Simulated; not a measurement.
# AlN: a line through an energy map, part 2 of 2

One line of a two-coordinate grid on AlN (Fm-3m, No. 225; 4 atoms in the cell): amplitude of mode 12 (731 cm⁻¹) is varied, at amplitude of mode 10 (581 cm⁻¹) = −0.018 Å.

DFT LDA, scalar-relativistic, plane waves, PAW. Earlier steps stand in the parts before.

## 7. Grid point (−0.018 Å, −0.015 Å)

Contents of input.yaml:

```yaml
crystal:
  lattice:
    - [0.0, -2.0055201245, -2.0055201245]
    - [0.0, 2.0055201245, -2.0055201245]
    - [4.0110402489, 0.0, 0.0]
  atoms:
    - { symbol: Al, position: [0.5009435316, 0.4990564684, 5.53796e-05] }
    - { symbol: Al, position: [-0.0009435316, 0.0009435316, 0.4999446204] }
    - { symbol: "N", position: [0.5044377515, 0.4955622485, 0.4963101841] }
    - { symbol: "N", position: [-0.0044377515, 1.0044377515, 0.0036898159] }
basis:
  ecutwfc: 520.0
kpoints:
  mp_grid: { grid: [8, 8, 6] }
hamiltonian:
  xc: lda
scf:
  occupations: { method: gaussian, width: 0.05 }
output:
  forces: true
  stress: true
  eigenvalues: true
  write_density: true
  write_potential: true
  elf: true
  volumetric_format: npy
```

Run with:

```
$ dft run input.yaml --threads 1 --pin off --max-ram 2048MiB --backend cpu --events-out ev --progress --plain --runs-dir out
```

What it wrote:

```text
Warning: RAYON_NUM_THREADS=1 ignored (pool sized by the plan → 1); use --threads N
Engine: dft, aarch64-unknown-linux-gnu
Pseudopotentials: kind: paw
Pseudopotential: Al, paw, valence charge 3, recommended cutoff 420 eV (normal), Al.paw
Pseudopotential: N, paw, valence charge 5, recommended cutoff 420 eV (normal), N.paw
Functional definition: SPW92
  exchange = slater_x
  correlation = pw_c
Crystal: 4 atoms, lattice volume = 32.266 Å³
Basis set: ecut = 520 eV, 855 PW (Γ)
Bands: 12, of which v1, the nominal top of the filled ones, is band 8 counted from 1 (7 counted from 0)
Symmetry: 4 space group operations
Space group: C2/m (ITA 12), of the structure as read, at distance tolerance 3.2e-5 Å
k-points: 114 of 384
Non-local potential: Al, projectors of the file, l = 0: 2, l = 1: 2, l = 2: 1
Non-local potential: N, projectors of the file, l = 0: 2, l = 1: 2, l = 2: 1
PAW form: soft (Blöchl's): semilocal exchange-correlation on the pseudo side does not see the compensation charge
PAW frozen core: Al, regenerated for the run's functional, and the local potential with it (the file was generated under x = pbe(κ = 0.804, μ = 0.2195149727645171), c = pbe(β = 0.06672455060314922))
PAW frozen core: N, regenerated for the run's functional, and the local potential with it (the file was generated under x = pbe(κ = 0.804, μ = 0.2195149727645171), c = pbe(β = 0.06672455060314922))
PAW one-centre angular grid: Al, 110 points (default); XC on 64 Gauss nodes
PAW one-centre angular grid: N, 110 points (default); XC on 64 Gauss nodes
Initial density: superposition of atomic densities (neutral atoms: chi_scale 0, normalization atom), corrected by the library's trained network
Initial wavefunctions: pseudopotential atomic-orbital guess
Functional: x = slater, c = lda
SCF iter   1: F=—  HF=-1779.336716 eV  |F-HF|=—  |Δ(HF+E_count)|=         —  Δρ=1.01e-2  dr2=3.17e-2  ethr=1.77e-3  ⟨swp⟩=5.9  Hψ=9092  notcnv=0
preconditioner: auto → none  [insulator: Δε(μ)=4.560 eV  Ē_g=14.682 eV  σ=0.050 eV  W_gap=1.00  n_scr=6 (ndim 8)  ℏωp=26.1 eV  f_vac=0.000  D(μ)=0.00/eV (n_scr^D=0)  ε∞_Penn≈4.2]
SCF iter   2: F=—  HF=-1779.327151 eV  |F-HF|=—  |Δ(HF+E_count)|=   9.57e-3  Δρ=4.79e-3  dr2=3.16e-3  ethr=1.98e-4  ⟨swp⟩=2.7  Hψ=3421  notcnv=0
SCF iter   3: F=—  HF=-1779.326058 eV  |F-HF|=—  |Δ(HF+E_count)|=   1.09e-3  Δρ=1.76e-3  dr2=3.43e-4  ethr=1.97e-5  ⟨swp⟩=2.1  Hψ=2255  notcnv=0
SCF iter   4: F=—  HF=-1779.325899 eV  |F-HF|=—  |Δ(HF+E_count)|=   1.59e-4  Δρ=2.21e-4  dr2=5.83e-6  ethr=2.15e-6  ⟨swp⟩=2.0  Hψ=2100  notcnv=0
SCF iter   5: F=—  HF=-1779.325897 eV  |F-HF|=—  |Δ(HF+E_count)|=   1.28e-6  Δρ=2.63e-5  dr2=6.86e-8  ethr=3.65e-8  ⟨swp⟩=2.0  Hψ=2258  notcnv=0
SCF iter   6: F=-1779.325897 eV  HF=-1779.325897 eV  |F-HF|=1.02e-9  |Δ(HF+E_count)|=   1.19e-8  Δρ=4.50e-6  dr2=1.78e-9  ethr=4.28e-10  ⟨swp⟩=5.8  Hψ=9287  notcnv=0
SCF 1 converged in 6 iterations: F = -1779.325897 eV  dr2 = 1.78e-9
SCF converged after 6 iterations
Free energy (F): -1779.325897 eV
Harris-Foulkes:  -1779.325897 eV  (|F-HF|=1.02e-9)
Internal energy: -1779.325897 eV  (E = F + TS)
E sigma→0 (E₀):  -1779.325897 eV
Fermi energy:    13.635181 eV
--- Per-component energies (eV) ---
  E_band       = 77.872174
  E_kinetic    = 327.085558
  E_local      = -335.561876  (includes V_loc(G=0)·N_el)
  E_nonlocal   = 113.084710
  E_hartree    = 121.180538
  E_xc         = -204.809745
  E_vxc        = -220.005347  (∫ρ·V_xc dr)
  E_paw        = -1123.685560  (= ΣΔE_a)
  E_vpaw       = -49.091895  (= ΣTr[D̂ρ^β])
  E_aug_tail   = 0.000017  (compensation charges beyond the density's cutoff)
  E_ewald      = -676.891060
  E_core_change = 0.271521  (= ΣΔE_core)
  E_smearing   = -0.000000  (= −TS)
  E_closure    = -0.000000  (closes the sum)
  Σ components = -1779.325897   (vs F -1779.325897, Δ=0.00e0)
--- Forces (eV/Å), atoms counted from 1 ---
  atom   1  Al    -0.01195954     0.12686752     0.00000000
  atom   2  Al     0.01195954    -0.12686752     0.00000000
  atom   3  N      0.40720473     0.30945157     0.00000000
  atom   4  N     -0.40720473    -0.30945157     0.00000000
  max |Σ_I F_I| component: 0.00e0 eV/Å
--- Stress (GPa, compression-positive) ---
        0.147957       0.047290       0.000000
        0.047290       0.312191       0.000000
        0.000000       0.000000      -0.001262
  P = ⅓ Tr σ = 0.1530 GPa (1.530 kbar)
--- Band table (eV; the first three rows and the last of 114) ---
  k-point 0: bands = ["-6.3364", "-1.8657", "3.7229", "8.4103", "8.4130", "11.2749", "11.2791", "11.2870", "15.9977", "16.4417", "17.3771", "23.2988"]
  k-point 1: bands = ["-6.1402", "-2.4044", "4.3596", "8.5530", "8.5555", "10.6218", "11.0091", "11.0110", "16.4289", "16.6872", "17.9899", "22.1604"]
  k-point 2: bands = ["-5.5660", "-3.5219", "5.7840", "8.9665", "8.9688", "9.1603", "10.3576", "10.3580", "17.4221", "17.6483", "19.1625", "20.2744"]
  k-point 113: bands = ["-1.6928", "-1.6926", "5.3677", "5.3706", "5.4878", "5.4914", "7.2827", "7.2834", "19.4417", "19.4442", "21.8271", "21.8566"]
```

It took 8.7 s on 1 thread of Arm Neoverse N1, shared host; peak memory 0.37 GiB.

The maps below are laid out on this run's own conventional cell (a, b, c = 4.011, 4.011, 4.011 Å).

Density in a lattice plane of the grid's cell (edges 4.01 and 4.01 Å, at 0.000 of the third edge), which holds Al and N.

Ten even steps from '0' (0.05 e/Å³) to '9' (3.68 e/Å³):
```
997531100000000000123589
775321000000000000112357
443211000000000000011234
221100000000000000001112
111000000011111000000011
000000000112221110000000
000000011234443211000000
000000012357775421100000
000000113579998532100000
000000123589999642100000
000000113579998532100000
000000012357876421100000
000000011234543211000000
000000001112222110000000
111000000011111000000011
221110000000000000001122
543211000000000000011234
875321000000000000112467
997531100000000000123589
998532100000000000124699
```
Columns run along the first of these edges and rows up along the second, over one cell in 24 and 20 even steps from the bottom left corner. Atoms in the plane (fractional): Al at (0.50, 0.00), Al at (1.00, 0.50), N at (0.50, 0.50), N at (1.00, 0.00).

ELF in the same plane.

Values, 12 rows by 12 columns:
```
0.51 0.73 0.81 0.67 0.24 0.01 0.01 0.01 0.26 0.69 0.81 0.71
0.83 0.81 0.65 0.37 0.20 0.24 0.33 0.24 0.20 0.38 0.67 0.81
0.78 0.67 0.37 0.21 0.37 0.67 0.78 0.67 0.37 0.21 0.37 0.67
0.32 0.24 0.20 0.37 0.65 0.81 0.83 0.81 0.67 0.38 0.20 0.24
0.01 0.01 0.24 0.67 0.81 0.73 0.50 0.71 0.81 0.69 0.26 0.01
0.03 0.01 0.32 0.78 0.83 0.52 0.00 0.45 0.83 0.81 0.35 0.01
0.01 0.01 0.24 0.67 0.81 0.71 0.45 0.69 0.82 0.69 0.26 0.01
0.35 0.26 0.20 0.37 0.67 0.82 0.83 0.82 0.68 0.38 0.20 0.25
0.80 0.69 0.38 0.21 0.38 0.69 0.80 0.69 0.38 0.21 0.38 0.69
0.83 0.82 0.67 0.37 0.20 0.26 0.35 0.26 0.20 0.38 0.68 0.82
0.45 0.71 0.81 0.67 0.24 0.01 0.01 0.01 0.26 0.69 0.82 0.69
0.00 0.52 0.83 0.78 0.32 0.01 0.04 0.01 0.35 0.80 0.83 0.45
```
Columns run along the first of these edges and rows up along the second, over one cell in 12 and 12 even steps from the bottom left corner. Atoms in the plane (fractional): Al at (0.50, 0.00), Al at (1.00, 0.50), N at (0.50, 0.50), N at (1.00, 0.00).

Both are smooth fields of the valence electrons: close to the nuclei they are not physical.

Outside the cores ELF peaks at 0.85 in the shell around N, 0.7 Å from N.

Energy on the map's scale: 12 meV.

## 8. Grid point (−0.018 Å, 0.000 Å)

Contents of input.yaml:

```yaml
crystal:
  lattice:
    - [0.0, -2.0055201245, -2.0055201245]
    - [0.0, 2.0055201245, -2.0055201245]
    - [4.0110402489, 0.0, 0.0]
  atoms:
    - { symbol: Al, position: [0.5009435316, 0.4990564684, 0.0] }
    - { symbol: Al, position: [-0.0009435316, 0.0009435316, 0.5] }
    - { symbol: "N", position: [0.5044377515, 0.4955622485, 0.5] }
    - { symbol: "N", position: [-0.0044377515, 1.0044377515, 0.0] }
basis:
  ecutwfc: 520.0
kpoints:
  mp_grid: { grid: [8, 8, 6] }
hamiltonian:
  xc: lda
scf:
  occupations: { method: gaussian, width: 0.05 }
output:
  forces: true
  stress: true
  eigenvalues: true
```

Run with:

```
$ dft run input.yaml --threads 1 --pin off --max-ram 2048MiB --backend cpu --events-out ev --progress --plain --runs-dir out
```

What it wrote, cut to the lines that bear on the results:

```text
[...]
SCF converged after 6 iterations
Free energy (F): -1779.331925 eV
[...]
E sigma→0 (E₀):  -1779.331925 eV
Fermi energy:    13.634693 eV
[...]
--- Forces (eV/Å), atoms counted from 1 ---
  atom   1  Al     0.00000000     0.12684147     0.00000000
  atom   2  Al     0.00000000    -0.12684147     0.00000000
  atom   3  N      0.00000000     0.30941247     0.00000000
  atom   4  N      0.00000000    -0.30941247     0.00000000
[...]
--- Stress (GPa, compression-positive) ---
        0.027084       0.000000       0.000000
        0.000000       0.281853       0.000000
        0.000000       0.000000      -0.031661
  P = ⅓ Tr σ = 0.0924 GPa (0.924 kbar)
--- Band table (eV; the first three rows and the last of 84) ---
  k-point 0: bands = ["-6.3357", "-1.8670", "3.7228", "8.4110", "8.4137", "11.2775", "11.2800", "11.2854", "15.9919", "16.4416", "17.3827", "23.3022"]
[...]
```

It took 4.9 s on 1 thread of Arm Neoverse N1, shared host; peak memory 0.35 GiB.

That is 6 meV from the zero.

## 9. The line in numbers

The summary covers parts 1 to 2.

```
amplitude of mode 12 (731 cm⁻¹), largest displacement (Å)  step  energy (meV)  slope (meV per Å)  pressure (GPa)  band gap on the k-mesh (eV)  largest force on an atom (eV/Å)
                                                   −0.074     3           158              −4126            1.61                        4.642                             2.08
                                                   −0.059     4           103              −3285            1.06                        4.662                             1.67
                                                   −0.044     5            60              −2455            0.64                        4.678                             1.26
                                                   −0.030     6            30              −1632            0.33                        4.690                             0.87
                                                   −0.015     7            12               −815            0.15                        4.696                             0.51
                                                    0.000     8             6                  0            0.09                        4.699                             0.31
                                                    0.015     –            12                815            0.15                        4.696                             0.51
                                                    0.030     –            30               1632            0.33                        4.690                             0.87
                                                    0.044     –            60               2455            0.64                        4.678                             1.26
                                                    0.059     –           103               3285            1.06                        4.662                             1.67
                                                    0.074     –           158               4126            1.61                        4.642                             2.08
```

Energies count from the relaxed high-symmetry cell. Rows without a step come from runs not printed here or follow by symmetry. Slopes come from the forces (and the stress, where the cell changes), not from differences of energies.

The lowest point of the line is at 0.000 Å, 6 meV from the zero. Energies and slopes round the minimum, fitted together, put the minimum at 0.0000 Å, with a curvature of about 55000 meV per Å². The highest point computed, at −0.074 Å, lies 152 meV above the lowest. This is one cut through a surface in two coordinates; the map's lowest point lies off it. A rigid map gives upper bounds: relaxing the other coordinates can only lower a point.

The gaps are Kohn-Sham values of a semilocal functional, not quasiparticle or optical gaps. Such gaps usually fall short of the measured ones.
